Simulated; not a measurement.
Geometry optimisation, DFT PBE, scalar-relativistic, plane waves, PAW.

Input:

```yaml
accuracy: low
crystal:
  lattice:
    - [0.0, 6.008163, 6.008163]
    - [6.008163, 0.0, 6.008163]
    - [6.008163, 6.008163, 0.0]
  atoms:
    - { symbol: Rb, position: [0.25, 0.25, 0.25] }
    - { symbol: H, position: [0.0, 0.0, 0.0] }
    - { symbol: Rb, position: [0.25, 0.25, 0.75] }
    - { symbol: H, position: [0.0, 0.0, 0.5] }
    - { symbol: Rb, position: [0.25, 0.75, 0.25] }
    - { symbol: H, position: [0.0, 0.5, 0.0] }
    - { symbol: Rb, position: [0.25, 0.75, 0.75] }
    - { symbol: H, position: [0.0, 0.5, 0.5] }
    - { symbol: Rb, position: [0.75, 0.25, 0.25] }
    - { symbol: H, position: [0.5, 0.0, 0.0] }
    - { symbol: Rb, position: [0.75, 0.25, 0.75] }
    - { symbol: H, position: [0.5, 0.0, 0.5] }
    - { symbol: Rb, position: [0.75, 0.75, 0.25] }
    - { symbol: H, position: [0.5, 0.5, 0.0] }
    - { symbol: Rb, position: [0.75, 0.75, 0.75] }
    - { symbol: H, position: [0.5, 0.5, 0.5] }
    - { symbol: H, position: [0.8822754, 0.8645492, 0.3855398] }
basis:
  ecutwfc: 420.0
kpoints:
  mp_grid: { grid: [2, 2, 2] }
hamiltonian:
  xc: pbe
scf:
  occupations: { method: fermi_dirac, width: 0.1 }
  lower_state_search: "off"
relax:
  f_tol: 0.08
  max_steps: 25
  adjacent_minimum: "off"
```

Run as:

```bash
$ dft run input.yaml --threads 1 --pin off --max-ram 3072MiB --backend cpu --events-out ev --progress --plain --runs-dir out
```

Task: Where does it end, and by what steps?

Result: It converged. The threshold is loose, so the end isn't yet a minimum. The force dipped under the threshold on the way, but the program's further checks kept it going. Limits of this set-up: coarse k mesh, odd electron count without spin, low accuracy level. After 9 steps the energy has fallen by 0.042 eV; H17 moved furthest, 0.22 Å.

| step | energy less start (eV) | largest force component (eV/Å) | accepted |
| --- | --- | --- | --- |
| 0 | 0.0000 | 0.156 | yes |
| 1 | 0.0026 | 0.163 | no |
| 2 | -0.0374 | 0.027 | yes |
| 3 | -0.0393 | 0.011 | yes |
| 4 | -0.0400 | 0.006 | yes |
| 5 | -0.0403 | 0.002 | yes |
| 6 | -0.0403 | 0.002 | yes |
| 7 | -0.0403 | 0.002 | yes |
| 8 | -0.0403 | 0.003 | yes |
| 9 | -0.0417 | 0.044 | yes |

```xyz
17
Lattice="0.0000 6.0082 6.0082 6.0082 0.0000 6.0082 6.0082 6.0082 0.0000" Properties=species:S:1:pos:R:3
Rb 3.023 2.999 3.018
H -0.022 -0.063 0.040
Rb 6.027 6.020 3.006
H 3.100 3.079 0.092
Rb 5.968 3.088 6.084
H 3.002 -0.003 2.995
Rb 9.034 6.029 6.012
H 6.023 2.992 3.015
Rb 2.976 6.061 5.966
H 0.024 2.965 3.034
Rb 6.035 9.013 6.014
H 3.077 5.916 2.949
Rb 5.958 5.931 8.947
H 3.008 3.010 6.017
Rb 9.053 9.047 9.005
H 6.011 6.023 5.993
H 7.309 7.608 10.406
```

Whether the end is a true minimum wasn't checked by a vibrational analysis.

Time of the run: 67 s on 1 CPU thread of a shared host.
